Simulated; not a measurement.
# Ionisation of Ge: one atom, several choices of exchange strength α

How much does the choice of exchange strength α matter for taking an electron from Ge? Both Ge ([Ar] 3d10 4s2 4p2) and Ge⁺ ([Ar] 3d10 4s2 4p1) are run for each choice.

Program: a radial shooting solver on a logarithmic mesh, Libxc functionals. Level of theory: Dirac Kohn-Sham, spin-unpolarised, spherical densities, point nucleus; open shells fill j = l - 1/2 first. These are calculated values, not measurements, unless marked.

**Experimental background.**

From NIST Atomic Spectra Database: ionisation energy of Ge 7.89944 eV.

How close the calculation comes is told below.

**1. What is computed**

```
element       : germanium (Z = 32)
charge        : 0
electrons     : 32
configuration : [Ar] 3d10 4s2 4p2
ion           : Ge⁺, [Ar] 3d10 4s2 4p1
choices       : α = 0.667; α = 0.76; α = 0.833; α = 1.007; α = 1.025
```

In the logs a row gives level, spin channel, occupation and eigenvalue; Etot, Ekin, Encl (electron-nucleus), Eh (Hartree) and Exc are energies, all in hartree; err is the last residual, it the number of iterations.

**2. α = 0.667: Ge**

Input:

```text
Z 32
configuration [Ar] 3d10 4s2 4p2
relativity Dirac
functional xalpha 0.667
spin unpolarised
j_filling energy
nucleus point
c 137.035999084
```

Log:

```text
1s1/2   1   2.0000        -401.87163468
2s1/2   1   2.0000         -50.23782544
2p1/2   1   2.0000         -44.72579294
2p3/2   1   4.0000         -43.55723407
3s1/2   1   2.0000          -6.10166039
3p1/2   1   2.0000          -4.28507290
3p3/2   1   4.0000          -4.12752591
3d3/2   1   4.0000          -1.04063086
3d5/2   1   6.0000          -1.01913565
4s1/2   1   2.0000          -0.39532752
4p1/2   1   2.0000          -0.11544564
4p3/2   1   0.0000          -0.10873746
Etot -2093.191692066739
Ekin 2138.824942965869
Encl -5059.579020820327
Eh 901.2835005407753
Exc -73.72111475305628
err 5.522234519964386e-09
it 15
```

4p1/2 is the highest filled level (-3.141 eV).

From the orbitals of this run (lengths in bohr):

```tsv
level	occupation	energy (eV)	<r>	outermost maximum (interpolated)	90 % within	nodes
3s1/2	2	-166.03	0.6255	0.543	0.937	2
3p1/2	2	-116.60	0.6408	0.538	0.987	1
3p3/2	4	-112.32	0.6517	0.546	1.00	1
3d3/2	4	-28.317	0.7357	0.500	1.25	0
3d5/2	6	-27.732	0.7412	0.503	1.26	0
4s1/2	2	-10.757	2.123	1.74	3.23	3
4p1/2	2	-3.141	2.939	2.19	4.70	2
4p3/2	0	-2.959	3.008	2.24	4.82	2
```

Radial density 4πr²ρ:

```tsv
r (bohr)	4πr²ρ (e/bohr)
0.00157	0.7505
0.00239	1.623
0.00363	3.369
0.00555	6.798
0.00841	12.72
0.0128	21.87
0.0195	32.33
0.0298	39.14
0.0451	36.85
0.0689	31.85
0.104	38.77
0.160	45.26
0.242	29.92
0.370	23.87
0.561	28.14
0.857	14.69
1.30	4.491
1.98	2.179
3.01	0.9962
4.60	0.2299
6.97	0.02427
```

**3. α = 0.667: Ge⁺**

Settings, as their differences from step 2:

```diff
@@ -1,3 +1,3 @@
 Z 32
-configuration [Ar] 3d10 4s2 4p2
+configuration [Ar] 3d10 4s2 4p1
 relativity Dirac
```

Log:

```text
1s1/2   1   2.0000        -402.20244177
2s1/2   1   2.0000         -50.56571221
2p1/2   1   2.0000         -45.05409743
2p3/2   1   4.0000         -43.88549130
3s1/2   1   2.0000          -6.42933175
3p1/2   1   2.0000          -4.61273950
3p3/2   1   4.0000          -4.45519103
3d3/2   1   4.0000          -1.36747646
3d5/2   1   6.0000          -1.34594853
4s1/2   1   2.0000          -0.69216887
4p1/2   1   1.0000          -0.38499755
4p3/2   1   0.0000          -0.37609619
Etot -2092.9465579233547
Ekin 2138.575367003015
Encl -5049.0378062963955
Eh 891.0524358169525
Exc -73.5365544469266
err 5.373536651018298e-10
it 16
```

α = 0.667 gives an ionisation energy of 6.670 eV.

**4. α = 0.76: Ge**

Input:

```text
Z 32
configuration [Ar] 3d10 4s2 4p2
relativity Dirac
functional xalpha 0.76
spin unpolarised
j_filling energy
nucleus point
c 137.035999084
```

Log:

```text
1s1/2   1   2.0000        -403.20156615
2s1/2   1   2.0000         -50.58309650
2p1/2   1   2.0000         -45.10252275
2p3/2   1   4.0000         -43.92410022
3s1/2   1   2.0000          -6.22069969
3p1/2   1   2.0000          -4.39957045
3p3/2   1   4.0000          -4.24021348
3d3/2   1   4.0000          -1.13109754
3d5/2   1   6.0000          -1.10900834
4s1/2   1   2.0000          -0.42566234
4p1/2   1   2.0000          -0.13753975
4p3/2   1   0.0000          -0.13029246
Etot -2103.4964018623864
Ekin 2149.377678524946
Encl -5076.112923001914
Eh 907.6596660012738
Exc -84.42082338669209
err 3.861439320128645e-09
it 15
```

Highest occupied level: 4p1/2 at -3.743 eV.

**5. α = 0.76: Ge⁺**

Settings, as their differences from step 4:

```diff
@@ -1,3 +1,3 @@
 Z 32
-configuration [Ar] 3d10 4s2 4p2
+configuration [Ar] 3d10 4s2 4p1
 relativity Dirac
```

Log:

```text
1s1/2   1   2.0000        -403.54510193
2s1/2   1   2.0000         -50.92343641
2p1/2   1   2.0000         -45.44330083
2p3/2   1   4.0000         -44.26482755
3s1/2   1   2.0000          -6.56080299
3p1/2   1   2.0000          -4.73965276
3p3/2   1   4.0000          -4.58029111
3d3/2   1   4.0000          -1.47023321
3d5/2   1   6.0000          -1.44810718
4s1/2   1   2.0000          -0.73066809
4p1/2   1   1.0000          -0.41486794
4p3/2   1   0.0000          -0.40538428
Etot -2103.2248819558326
Ekin 2149.1011166234703
Encl -5065.166760020504
Eh 897.040675169242
Exc -84.19991372804114
err 5.994669784918759e-09
it 14
```

α = 0.76 gives an ionisation energy of 7.388 eV.

**6. α = 0.833: Ge**

Input:

```text
Z 32
configuration [Ar] 3d10 4s2 4p2
relativity Dirac
functional xalpha 0.833
spin unpolarised
j_filling energy
nucleus point
c 137.035999084
```

Log:

```text
1s1/2   1   2.0000        -404.24903975
2s1/2   1   2.0000         -50.85714521
2p1/2   1   2.0000         -45.40145886
2p3/2   1   4.0000         -44.21526375
3s1/2   1   2.0000          -6.31683331
3p1/2   1   2.0000          -4.49216369
3p3/2   1   4.0000          -4.33135647
3d3/2   1   4.0000          -1.20491137
3d5/2   1   6.0000          -1.18234939
4s1/2   1   2.0000          -0.45063104
4p1/2   1   2.0000          -0.15599682
4p3/2   1   0.0000          -0.14831796
Etot -2111.6210770886164
Ekin 2157.698189846762
Encl -5089.066319956119
Eh 912.637948969984
Exc -92.89089594924351
err 3.098468959836099e-09
it 14
```

4p1/2 is the highest filled level (-4.245 eV).

**7. α = 0.833: Ge⁺**

Settings, as their differences from step 6:

```diff
@@ -1,3 +1,3 @@
 Z 32
-configuration [Ar] 3d10 4s2 4p2
+configuration [Ar] 3d10 4s2 4p1
 relativity Dirac
```

Log:

```text
1s1/2   1   2.0000        -404.60227713
2s1/2   1   2.0000         -51.20697059
2p1/2   1   2.0000         -45.75173600
2p3/2   1   4.0000         -44.56548754
3s1/2   1   2.0000          -6.66639923
3p1/2   1   2.0000          -4.84169360
3p3/2   1   4.0000          -4.68087856
3d3/2   1   4.0000          -1.55339306
3d5/2   1   6.0000          -1.53079091
4s1/2   1   2.0000          -0.76161052
4p1/2   1   1.0000          -0.43905878
4p3/2   1   0.0000          -0.42910943
Etot -2111.3279459575633
Ekin 2157.3995182960825
Encl -5077.811299143246
Eh 901.7236790093923
Exc -92.63984411979186
err 5.134092111313597e-10
it 15
```

Δ-SCF with α = 0.833: 7.977 eV.

**8. α = 1.007: Ge**

Input:

```text
Z 32
configuration [Ar] 3d10 4s2 4p2
relativity Dirac
functional xalpha 1.007
spin unpolarised
j_filling energy
nucleus point
c 137.035999084
```

Log:

```text
1s1/2   1   2.0000        -406.75810655
2s1/2   1   2.0000         -51.52085827
2p1/2   1   2.0000         -46.12517956
2p3/2   1   4.0000         -44.92035061
3s1/2   1   2.0000          -6.55518054
3p1/2   1   2.0000          -4.72218424
3p3/2   1   4.0000          -4.55781474
3d3/2   1   4.0000          -1.39051550
3d5/2   1   6.0000          -1.36680317
4s1/2   1   2.0000          -0.51400291
4p1/2   1   2.0000          -0.20375437
4p3/2   1   0.0000          -0.19501785
Etot -2131.114180136591
Ekin 2177.6621785026455
Encl -5119.861731069892
Eh 924.4174708781989
Exc -113.33209844754356
err 4.3952295784822515e-09
it 14
```

Highest occupied level: 4p1/2 at -5.544 eV.

**9. α = 1.007: Ge⁺**

Settings, as their differences from step 8:

```diff
@@ -1,3 +1,3 @@
 Z 32
-configuration [Ar] 3d10 4s2 4p2
+configuration [Ar] 3d10 4s2 4p1
 relativity Dirac
```

Log:

```text
1s1/2   1   2.0000        -407.13359384
2s1/2   1   2.0000         -51.89242300
2p1/2   1   2.0000         -46.49721912
2p3/2   1   4.0000         -45.29233110
3s1/2   1   2.0000          -6.92640486
3p1/2   1   2.0000          -5.09332893
3p3/2   1   4.0000          -4.92894173
3d3/2   1   4.0000          -1.76036349
3d5/2   1   6.0000          -1.73660258
4s1/2   1   2.0000          -0.83787066
4p1/2   1   1.0000          -0.49931866
4p3/2   1   0.0000          -0.48822918
Etot -2130.766439668977
Ekin 2177.307616232736
Encl -5107.8975526863005
Eh 912.8271709136671
Exc -113.00367412907954
err 4.689515000846851e-09
it 14
```

Δ-SCF with α = 1.007: 9.463 eV.

**10. α = 1.025: Ge**

Input:

```text
Z 32
configuration [Ar] 3d10 4s2 4p2
relativity Dirac
functional xalpha 1.025
spin unpolarised
j_filling energy
nucleus point
c 137.035999084
```

Log:

```text
1s1/2   1   2.0000        -407.01864492
2s1/2   1   2.0000         -51.59034900
2p1/2   1   2.0000         -46.20093318
2p3/2   1   4.0000         -44.99416791
3s1/2   1   2.0000          -6.58055743
3p1/2   1   2.0000          -4.74671030
3p3/2   1   4.0000          -4.58196377
3d3/2   1   4.0000          -1.41047750
3d5/2   1   6.0000          -1.38664426
4s1/2   1   2.0000          -0.52085539
4p1/2   1   2.0000          -0.20898714
4p3/2   1   0.0000          -0.20013891
Etot -2133.140934850993
Ekin 2179.7379764620073
Encl -5123.041509282865
Eh 925.6295377082517
Exc -115.46693973838646
err 3.594030747300833e-09
it 14
```

Highest occupied level: 4p1/2 at -5.687 eV.

**11. α = 1.025: Ge⁺**

Settings, as their differences from step 10:

```diff
@@ -1,3 +1,3 @@
 Z 32
-configuration [Ar] 3d10 4s2 4p2
+configuration [Ar] 3d10 4s2 4p1
 relativity Dirac
```

Log:

```text
1s1/2   1   2.0000        -407.39637181
2s1/2   1   2.0000         -51.96410109
2p1/2   1   2.0000         -46.57516170
2p3/2   1   4.0000         -45.36833681
3s1/2   1   2.0000          -6.95395835
3p1/2   1   2.0000          -5.12002648
3p3/2   1   4.0000          -4.95526102
3d3/2   1   4.0000          -1.78247101
3d5/2   1   6.0000          -1.75858829
4s1/2   1   2.0000          -0.84595807
4p1/2   1   1.0000          -0.50575922
4p3/2   1   0.0000          -0.49454940
Etot -2132.787301272812
Ekin 2179.377381227614
Encl -5111.005880261008
Eh 913.971274198128
Exc -115.13007643754555
err 3.988209668778577e-09
it 14
```

α = 1.025 gives an ionisation energy of 9.623 eV.

**12. What came out**

```tsv
exchange strength α	E(Ge) (hartree)	Δ-SCF (eV)	−ε(HOMO) (eV)	<r> HOMO (bohr)	error (eV)
α = 0.667	-2093.19169	6.670	3.141	2.939	-1.23
α = 0.76	-2103.49640	7.388	3.743	2.829	-0.51
α = 0.833	-2111.62108	7.977	4.245	2.751	+0.08
α = 1.007	-2131.11418	9.463	5.544	2.590	+1.56
α = 1.025	-2133.14093	9.623	5.687	2.574	+1.72
```

What this shows: The NIST Atomic Spectra Database lists 7.899 eV (measured). The smallest miss is that of α = 0.833 (+0.08 eV), the largest that of α = 1.025 (+1.72 eV). The ionisation energies span 2.95 eV, the total energies of Ge 1087 eV: most of the change in the total cancels in the difference. α = 2/3 is LDA exchange; there is no correlation term. The tabulated value is met near α = 0.82. Spin polarisation and multiplet splitting are left out, so open shells lie too high by an amount that depends on their filling.

Run times: 10 timed runs behind this needed 0.11 to 0.13 s of wall time each (median 0.12 s), on one thread (processor not recorded).
